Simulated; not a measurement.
# Ga3Se: symmetry broken, then relaxed, part 2 of 3

Aim: for Ga3Se, relax the cell and disturb the structure and relax it again.

DFT PBEsol, scalar-relativistic, plane waves, PAW. The steps go on from the part before.

## (4) Second relaxation

input.yaml

```yaml
crystal:
  lattice:
    - [4.2970217188, 0.0, 0.0]
    - [0.0, 4.2970217188, 0.0]
    - [0.0, 0.0, 4.2970217188]
  atoms:
    - { symbol: Ga, position: [0.0, 0.5, 0.5] }
    - { symbol: Ga, position: [0.5, 0.0, 0.5] }
    - { symbol: Ga, position: [0.5, 0.5, 0.0] }
    - { symbol: Se, position: [0.0, 0.0, 0.0] }
basis:
  ecutwfc: 420
kpoints:
  mp_grid: { grid: [10, 10, 10] }
hamiltonian:
  xc: pbesol
scf:
  occupations: { method: gaussian, width: 0.1 }
output:
  forces: true
  stress: true
  eigenvalues: true
  write_density: true
  write_potential: true
  elf: true
  volumetric_format: npy
relax:
  adjacent_minimum: "off"
  f_tol: 0.005
  max_steps: 80
  cell: { stress_tol: 0.05 }
```

On the command line:

```console
$ dft run input.yaml --threads 2 --pin off --max-ram 5120MiB --backend cpu --events-out ev --progress --plain --runs-dir out
```

Log, shortened:

```text
Warning: RAYON_NUM_THREADS=2 ignored (pool sized by the plan → 2); use --threads N
[...]
Pseudopotentials: kind: paw
Pseudopotential: Ga, paw, valence charge 13, recommended cutoff 420 eV (normal), Ga.paw
Pseudopotential: Se, paw, valence charge 16, recommended cutoff 420 eV (normal), Se.paw
Functional definition: PBEsol
[...]
Crystal: 4 atoms, lattice volume = 79.342 Å³
[...]
--- Relaxed structure (1 steps of the walk, 1 accepted, 1 SCFs on fresh bases) ---
  F+E_penalty+E_count = -16653.93943322 eV   max|allowed force component| = 1.860e-29 eV/Å   (the final SCF, on the basis selected at the relaxed cell)
  cell:  # Å, volume = 79.3419 Å³
    - [4.2970217188, 0.0, 0.0]
    - [0.0, 4.2970217188, 0.0]
    - [0.0, 0.0, 4.2970217188]
  atoms:
    - { symbol: Ga, position: [0.0, 0.5, 0.5] }
    - { symbol: Ga, position: [0.5, 0.0, 0.5] }
    - { symbol: Ga, position: [0.5, 0.5, 0.0] }
    - { symbol: Se, position: [0.0, 0.0, 0.0] }
```

Wall time 5.7 s (2 threads of Intel Xeon Platinum 8488C (Sapphire Rapids), shared host); peak memory 0.51 GiB.

The steps of the relaxation:

```csv
step,E - E(step 1) (eV/cell),largest force component (eV/Å),pressure (GPa),volume (Å³)
1,0.0000,0.0000,0.00,79.34
2,0.0000,0.0000,0.00,79.34
```

Step 1 is the start. Step 2 repeats the geometry before it on a plane-wave basis chosen anew for that cell, so its energy need not be comparable with the rows above.

|  | before | after | change |
| --- | --- | --- | --- |
| a (Å) | 4.297 | 4.297 | 0.0 % |
| b (Å) | 4.297 | 4.297 | 0.0 % |
| c (Å) | 4.297 | 4.297 | 0.0 % |
| volume (Å³/atom) | 19.84 | 19.84 | 0.0 % |
| shortest distance (Å) | 3.038 | 3.038 | 0.0 % |
| space group (0.01 Å) | Pm-3m | Pm-3m | same |

The run keeps the 48 symmetry operations of the start, so it could not have lowered the symmetry.

Density in a lattice plane of the grid's cell (edges 4.30 and 4.30 Å, at 0.000 of the third edge), which holds Ga and Se.

Values in e/Å³, 12 rows by 12 columns:
```
15.35  6.04  1.13  0.37  0.15  0.09  0.08  0.09  0.15  0.37  1.13  6.04
 1.83  1.13  0.53  0.26  0.14  0.11  0.11  0.11  0.14  0.26  0.53  1.13
 0.44  0.37  0.26  0.18  0.18  0.22  0.26  0.22  0.18  0.18  0.26  0.37
 0.16  0.15  0.14  0.18  0.33  0.74  1.21  0.74  0.33  0.18  0.14  0.15
 0.09  0.09  0.11  0.22  0.74  4.60 14.20  4.60  0.74  0.22  0.11  0.09
 0.09  0.08  0.11  0.26  1.21 14.20 51.97 14.20  1.21  0.26  0.11  0.08
 0.09  0.09  0.11  0.22  0.74  4.60 14.20  4.60  0.74  0.22  0.11  0.09
 0.16  0.15  0.14  0.18  0.33  0.74  1.21  0.74  0.33  0.18  0.14  0.15
 0.44  0.37  0.26  0.18  0.18  0.22  0.26  0.22  0.18  0.18  0.26  0.37
 1.83  1.13  0.53  0.26  0.14  0.11  0.11  0.11  0.14  0.26  0.53  1.13
15.35  6.04  1.13  0.37  0.15  0.09  0.08  0.09  0.15  0.37  1.13  6.04
45.31 15.35  1.83  0.44  0.16  0.09  0.09  0.09  0.16  0.44  1.83 15.35
```
Columns run along the first of these edges and rows up along the second, over one cell in 12 and 12 even steps from the bottom left corner. Atoms in the plane (fractional): Ga at (0.50, 0.50), Se at (0.00, 0.00).

ELF in the same plane.

Values, 12 rows by 12 columns:
```
0.40 0.61 0.78 0.67 0.34 0.12 0.08 0.12 0.34 0.67 0.78 0.61
0.76 0.78 0.73 0.52 0.25 0.18 0.19 0.18 0.25 0.52 0.73 0.78
0.71 0.67 0.52 0.31 0.25 0.27 0.28 0.27 0.25 0.31 0.52 0.67
0.40 0.34 0.25 0.25 0.27 0.28 0.25 0.28 0.27 0.25 0.25 0.34
0.11 0.12 0.18 0.27 0.28 0.13 0.06 0.13 0.28 0.27 0.18 0.12
0.06 0.08 0.19 0.28 0.25 0.06 0.57 0.06 0.25 0.28 0.19 0.08
0.11 0.12 0.18 0.27 0.28 0.13 0.06 0.13 0.28 0.27 0.18 0.12
0.40 0.34 0.25 0.25 0.27 0.28 0.25 0.28 0.27 0.25 0.25 0.34
0.71 0.67 0.52 0.31 0.25 0.27 0.28 0.27 0.25 0.31 0.52 0.67
0.76 0.78 0.73 0.52 0.25 0.18 0.19 0.18 0.25 0.52 0.73 0.78
0.40 0.61 0.78 0.67 0.34 0.12 0.08 0.12 0.34 0.67 0.78 0.61
0.12 0.40 0.76 0.71 0.40 0.11 0.06 0.11 0.40 0.71 0.76 0.40
```
Columns run along the first of these edges and rows up along the second, over one cell in 12 and 12 even steps from the bottom left corner. Atoms in the plane (fractional): Ga at (0.50, 0.50), Se at (0.00, 0.00).

Both are smooth fields of the valence electrons: close to the nuclei they are not physical.

The highest ELF values outside the cores: 0.79 in the shell around Se, 0.8 Å from Se.

## (5) The undisturbed cell

input.yaml

```yaml
crystal:
  lattice:
    - [-4.2970217188, 0.0, 0.0]
    - [0.0, 4.2970217188, 4.2970217188]
    - [0.0, 4.2970217188, -4.2970217188]
  atoms:
    - { symbol: Ga, position: [0.0, 0.5, 0.0] }
    - { symbol: Ga, position: [0.0, 0.0, 0.5] }
    - { symbol: Ga, position: [0.5, 0.25, 0.75] }
    - { symbol: Ga, position: [0.5, 0.75, 0.25] }
    - { symbol: Ga, position: [0.5, 0.25, 0.25] }
    - { symbol: Ga, position: [0.5, 0.75, 0.75] }
    - { symbol: Se, position: [0.0, 0.0, 0.0] }
    - { symbol: Se, position: [0.0, 0.5, 0.5] }
basis:
  ecutwfc: 420
kpoints:
  mp_grid: { grid: [8, 6, 6] }
hamiltonian:
  xc: pbesol
scf:
  occupations: { method: gaussian, width: 0.15 }
output:
  forces: true
  stress: true
  eigenvalues: true
  write_density: true
  write_potential: true
  elf: true
  volumetric_format: npy
```

On the command line:

```console
$ dft run input.yaml --threads 2 --pin off --max-ram 5120MiB --backend cpu --events-out ev --progress --plain --runs-dir out
```

Log:

```text
Warning: RAYON_NUM_THREADS=2 ignored (pool sized by the plan → 2); use --threads N
[... 7 set-up lines as earlier in the session ...]
Crystal: 8 atoms, lattice volume = 158.684 Å³
Basis set: ecut = 420 eV, 3147 PW (Γ), exchange–correlation on 60×90×90 points (8 copies of the dense FFT grid, shifted against one another)
Bands: 66, of which v1, the nominal top of the filled ones, is band 55 counted from 1 (54 counted from 0)
Symmetry: 32 space group operations
Space group: Pm-3m (ITA 221), of the structure as read, at distance tolerance 5.4e-5 Å
k-points: 50 of 288
[... 10 set-up lines as earlier in the session ...]
SCF iter   1: F=—  HF=-33307.911160 eV  |F-HF|=—  |Δ(HF+E_count)|=         —  Δρ=2.19e-3  dr2=1.06e-2  ethr=1.77e-3  ⟨swp⟩=6.1  Hψ=11404  notcnv=0  defer=1
preconditioner: auto → Kerker (q_TF=auto, 2.567 Å⁻¹)  [metal: Δε(μ)=0.035 eV  Ē_g=14.476 eV  σ=0.150 eV  W_gap=0.13  n_scr=46 (ndim 8)  ℏωp=28.0 eV  f_vac=0.000  D(μ)=2.46/eV (n_scr^D=10)]
SCF iter   2: F=—  HF=-33307.904742 eV  |F-HF|=—  |Δ(HF+E_count)|=   6.42e-3  Δρ=1.02e-3  dr2=2.21e-3  ethr=9.65e-6  ⟨swp⟩=2.0  Hψ=6434  notcnv=0  defer=2
SCF iter   3: F=—  HF=-33307.904351 eV  |F-HF|=—  |Δ(HF+E_count)|=   3.91e-4  Δρ=4.57e-4  dr2=4.17e-4  ethr=2.01e-6  ⟨swp⟩=1.9  Hψ=3363  notcnv=0  defer=2
SCF iter   4: F=—  HF=-33307.904256 eV  |F-HF|=—  |Δ(HF+E_count)|=   9.45e-5  Δρ=1.31e-4  dr2=2.32e-5  ethr=3.79e-7  ⟨swp⟩=2.0  Hψ=3903  notcnv=0  defer=2
SCF iter   5: F=—  HF=-33307.904244 eV  |F-HF|=—  |Δ(HF+E_count)|=   1.26e-5  Δρ=3.79e-5  dr2=3.13e-6  ethr=2.11e-8  ⟨swp⟩=2.0  Hψ=5412  notcnv=0  defer=2
SCF iter   6: F=—  HF=-33307.904241 eV  |F-HF|=—  |Δ(HF+E_count)|=   3.08e-6  Δρ=1.93e-5  dr2=6.95e-7  ethr=2.85e-9  ⟨swp⟩=2.0  Hψ=5914  notcnv=0  defer=2
SCF iter   7: F=-33307.904241 eV  HF=-33307.904241 eV  |F-HF|=5.39e-8  |Δ(HF+E_count)|=   1.18e-7  Δρ=6.05e-6  dr2=9.70e-8  ethr=9.09e-11  ⟨swp⟩=10.0  Hψ=24267  notcnv=0
SCF 1 converged in 7 iterations: F = -33307.904241 eV  dr2 = 9.70e-8
SCF converged after 7 iterations
Free energy (F): -33307.904241 eV
Harris-Foulkes:  -33307.904241 eV  (|F-HF|=5.39e-8)
Internal energy: -33307.876794 eV  (E = F + TS)
E sigma→0 (E₀):  -33307.890517 eV
Entropy (-TS):   -0.027447 eV (-3.431 meV/atom)
Fermi energy:    9.801685 eV
--- Per-component energies (eV) ---
  E_band       = -942.888336
  E_kinetic    = 922.729017
  E_local      = -15100.345695  (includes V_loc(G=0)·N_el)
  E_nonlocal   = 1350.690229
  E_hartree    = 7207.103782
  E_xc         = -621.490456
  E_vxc        = -547.421168  (∫ρ·V_xc dr)
  E_paw        = -15403.562417  (= ΣΔE_a)
  E_vpaw       = -1982.735394  (= ΣTr[D̂ρ^β])
  E_aug_tail   = -0.001906  (compensation charges beyond the density's cutoff)
  E_ewald      = -11670.194116
  E_core_change = 7.194768  (= ΣΔE_core)
  E_smearing   = -0.027447  (= −TS)
  E_closure    = -0.000000  (closes the sum)
  Σ components = -33307.904241   (vs F -33307.904241, Δ=0.00e0)
--- Forces (eV/Å), atoms counted from 1 ---
  atom   1  Ga     0.00000000    -0.00000000    -0.00000000
  atom   2  Ga    -0.00000000    -0.00000000     0.00000000
  atom   3  Ga    -0.00000000    -0.00000000    -0.00000000
  atom   4  Ga    -0.00000000     0.00000000    -0.00000000
  atom   5  Ga     0.00000000     0.00000000     0.00000000
  atom   6  Ga     0.00000000    -0.00000000     0.00000000
  atom   7  Se    -0.00000000     0.00000000     0.00000000
  atom   8  Se     0.00000000     0.00000000    -0.00000000
  max |Σ_I F_I| component: 5.04e-29 eV/Å
--- Stress (GPa, compression-positive) ---
        0.031102       0.000000      -0.000000
        0.000000       0.005240      -0.000000
       -0.000000      -0.000000       0.005240
  P = ⅓ Tr σ = 0.0139 GPa (0.139 kbar)
--- Band table (eV; the first three rows and the last of 50) ---
  k-point 0: bands = ["-38.4046", "-38.4046", "-38.4042", "-38.4042", "-38.4042", "-38.4042", "-38.4030", "-38.4030", "-38.4030", "-38.4029", "-5.3295", "-5.2679", "-5.2630", "-5.2630", "-5.2046", "-5.2037", "-5.1979", "-5.1962", "-5.1962", "-5.1837", "-5.1599", "-5.1039", "-5.1013", "-5.1013", "-5.1006", "-5.1006", "-5.0933", "-5.0919", "-5.0919", "-5.0858", "-5.0746", "-5.0585", "-5.0486", "-5.0486", "-5.0217", "-5.0146", "-5.0032", "-4.9565", "-4.9497", "-4.9497", "-4.2593", "-3.3941", "2.1260", "2.4643", "2.4643", "3.0153", "5.5980", "5.6008", "5.6008", "7.0394", "7.0413", "7.3648", "8.8345", "9.2224", "9.2224", "11.3376", "11.3376", "11.3579", "11.4813", "11.4813", "11.4821", "11.6668", "14.3805", "14.3805", "14.3821", "15.4847"]
  k-point 1: bands = ["-38.4046", "-38.4046", "-38.4042", "-38.4042", "-38.4042", "-38.4042", "-38.4030", "-38.4030", "-38.4030", "-38.4029", "-5.3154", "-5.2596", "-5.2595", "-5.2557", "-5.2101", "-5.1991", "-5.1952", "-5.1870", "-5.1861", "-5.1852", "-5.1698", "-5.1259", "-5.1160", "-5.1105", "-5.1063", "-5.0995", "-5.0949", "-5.0839", "-5.0807", "-5.0804", "-5.0760", "-5.0484", "-5.0417", "-5.0373", "-5.0260", "-5.0159", "-5.0084", "-4.9672", "-4.9572", "-4.9535", "-4.2101", "-3.4554", "1.9238", "1.9801", "2.5713", "3.8735", "5.0018", "5.6598", "5.6961", "7.2326", "7.3937", "7.7063", "8.1298", "9.2428", "9.8475", "10.7323", "10.8806", "11.3100", "11.4522", "11.6038", "11.6552", "12.6829", "13.4407", "13.9036", "14.2395", "14.6816"]
  k-point 2: bands = ["-38.4046", "-38.4046", "-38.4042", "-38.4042", "-38.4042", "-38.4042", "-38.4030", "-38.4030", "-38.4030", "-38.4029", "-5.2803", "-5.2489", "-5.2376", "-5.2348", "-5.2229", "-5.2080", "-5.1877", "-5.1819", "-5.1746", "-5.1737", "-5.1652", "-5.1593", "-5.1462", "-5.1203", "-5.1053", "-5.1023", "-5.1012", "-5.0946", "-5.0810", "-5.0697", "-5.0451", "-5.0392", "-5.0389", "-5.0280", "-5.0268", "-5.0204", "-5.0078", "-4.9903", "-4.9782", "-4.9647", "-4.0663", "-3.6245", "1.5354", "1.6870", "2.8914", "4.1425", "5.1240", "5.8437", "5.9777", "6.8681", "7.4486", "8.0122", "8.6304", "9.2649", "9.8239", "10.3784", "10.4627", "10.9322", "11.7923", "11.8600", "12.0925", "12.3190", "13.0824", "14.0494", "14.1021", "14.1385"]
  k-point 49: bands = ["-38.4045", "-38.4045", "-38.4042", "-38.4042", "-38.4042", "-38.4042", "-38.4030", "-38.4030", "-38.4029", "-38.4029", "-5.2128", "-5.2128", "-5.1915", "-5.1915", "-5.1906", "-5.1906", "-5.1791", "-5.1791", "-5.1569", "-5.1569", "-5.1137", "-5.1137", "-5.1118", "-5.1118", "-5.1095", "-5.1095", "-5.0960", "-5.0960", "-5.0892", "-5.0892", "-5.0812", "-5.0812", "-5.0696", "-5.0696", "-5.0548", "-5.0548", "-5.0448", "-5.0448", "-5.0427", "-5.0427", "-3.3940", "-3.3940", "2.4597", "2.4597", "2.4685", "2.4685", "3.0098", "3.0098", "7.3708", "7.3708", "8.8452", "8.8452", "9.2187", "9.2187", "9.2260", "9.2260", "11.3315", "11.3315", "11.3422", "11.3422", "11.3568", "11.3568", "11.6614", "11.6614", "15.4760", "15.4760"]
```

Run time: 13 s. Hardware: 2 threads of Intel Xeon Platinum 8488C (Sapphire Rapids), shared host; peak memory 0.75 GiB.

Density in a lattice plane of the grid's cell (edges 6.08 and 6.08 Å, at 0.000 of the third edge), which holds Ga and Se.

Ten even steps from '0' (0.07 e/Å³) to '9' (46.66 e/Å³):
```
420000000002420000000002
000000000000000000000000
000000000000000000000000
000000000000000000000000
000000000000000000000000
000000000000000000000000
000000000000000000000000
000000000000000000000000
420000000002320000000002
951000000014841000000015
420000000002320000000002
000000000000000000000000
000000000000000000000000
000000000000000000000000
000000000000000000000000
000000000000000000000000
000000000000000000000000
000000000000000000000000
420000000002420000000002
951000000005950000000015
```
Columns run along the first of these edges and rows up along the second, over one cell in 24 and 20 even steps from the bottom left corner. Atoms in the plane (fractional): Ga at (0.50, 0.00), Ga at (0.00, 0.50), Se at (0.00, 0.00), Se at (0.50, 0.50).

ELF in the same plane.

Ten even steps from ' ' (0.01) to '@' (0.78):
```
==++%%@@@@**--------::      ::--------**@@@@%%++
@@@@@@@@%%++::::------::::::------::::++%%@@@@@@
@@@@@@%%**--....::--------------::....--**%%@@@@
####**==--........::----------::........--==**##
------::..      ..::----------::..      ..::----
----::::........--==**######**==--........::::--
--------::....--**%%@@@@@@@@@@%%**--....::------
::::------::::++%%@@@@@@%%@@@@@@%%++::::------::
    ::--------**@@@@%%++==++%%@@@@**--------::  
++  ..--------**@@@@##--..--##@@@@**--------..  
    ::--------**@@@@%%++==++%%@@@@**--------::  
::::------::::++%%@@@@@@%%@@@@@@%%++::::------::
--------::....--**%%@@@@@@@@@@%%**--....::------
----::::........--==**######**==--........::::--
------::..      ..::----------::..      ..::----
####**==--........::----------::........--==**##
@@@@@@%%**--....::--------------::....--**%%@@@@
@@@@@@@@%%++::::------::::::------::::++%%@@@@@@
==++%%@@@@**--------::      ::--------**@@@@%%++
..--##@@@@**--------....++....--------**@@@@##--
```
Columns run along the first of these edges and rows up along the second, over one cell in 24 and 20 even steps from the bottom left corner. Atoms in the plane (fractional): Ga at (0.50, 0.00), Ga at (0.00, 0.50), Se at (0.00, 0.00), Se at (0.50, 0.50).

Both are smooth fields of the valence electrons: close to the nuclei they are not physical.

The highest ELF values outside the cores: 0.79 in the shell around Se, 0.8 Å from Se.

The cell is repeated 2 times, 8 atoms in all. Reference values: F = -33307.9042 eV; pressure 0.01 GPa; largest force 0.000 eV/Å; gap on the mesh none (metal).

## (6) Breaking the symmetry

All atoms moved at random, sigma 0.25 Å a component. Displacements in the unstrained cell, with the mean shift removed:

```tsv
atom	ux (Å)	uy (Å)	uz (Å)
Ga1	0.062	0.034	-0.090
Ga2	0.401	-0.316	0.256
Ga3	-0.174	0.378	-0.328
Ga4	-0.564	-0.113	0.162
Ga5	0.268	-0.138	0.295
Ga6	0.056	-0.057	-0.056
Se7	-0.232	0.098	-0.198
Se8	0.183	0.114	-0.041
```

## (7) Single point of the disturbed structure

input.yaml

```yaml
crystal:
  lattice:
    - [-4.2970217188, 0.0, 0.0]
    - [0.0, 4.2970217188, 4.2970217188]
    - [0.0, 4.2970217188, -4.2970217188]
  atoms:
    - { symbol: Ga, position: [-0.0144393748, 0.493432646, 0.0143781863] }
    - { symbol: Ga, position: [-0.0934313301, -0.0069125957, 0.4334671981] }
    - { symbol: Ga, position: [0.5405239213, 0.2558453785, 0.8321872178] }
    - { symbol: Ga, position: [0.6313252959, 0.755640828, 0.2180220142] }
    - { symbol: Ga, position: [0.4376460078, 0.268318055, 0.1996611579] }
    - { symbol: Ga, position: [0.4869597072, 0.7368084918, 0.7498183025] }
    - { symbol: Se, position: [0.0539062201, -0.0116588735, 0.0344086046] }
    - { symbol: Se, position: [-0.0424904475, 0.50852607, 0.5180573186] }
basis:
  ecutwfc: 420
kpoints:
  mp_grid: { grid: [8, 6, 6] }
hamiltonian:
  xc: pbesol
scf:
  occupations: { method: gaussian, width: 0.15 }
output:
  forces: true
  stress: true
  eigenvalues: true
```

On the command line:

```console
$ dft run input.yaml --threads 2 --pin off --max-ram 5120MiB --backend cpu --events-out ev --progress --plain --runs-dir out
```

Log, shortened:

```text
Warning: RAYON_NUM_THREADS=2 ignored (pool sized by the plan → 2); use --threads N
[...]
[... 4 set-up lines as earlier in the session ...]
[...]
Crystal: 8 atoms, lattice volume = 158.684 Å³
[...]
  atom   5  Ga     0.13499210     2.30048207    -1.69792059
  atom   6  Ga     0.18157977    -0.07522675     0.42471130
  atom   7  Se    -0.44432023    -1.23674231     0.72585601
  atom   8  Se    -0.43468552    -0.12018525    -0.23831845
[...]
--- Stress (GPa, compression-positive) ---
        6.065452      -0.943699      -2.161663
       -0.943699       9.501072      -2.766003
       -2.161662      -2.766003       4.863658
  P = ⅓ Tr σ = 6.8101 GPa (68.101 kbar)
--- Band table (eV; the first three rows and the last of 148) ---
[...]
```

It took 54 s on 2 threads of Intel Xeon Platinum 8488C (Sapphire Rapids), shared host; peak memory 1.3 GiB.

(Continued in part 3 of 3.)
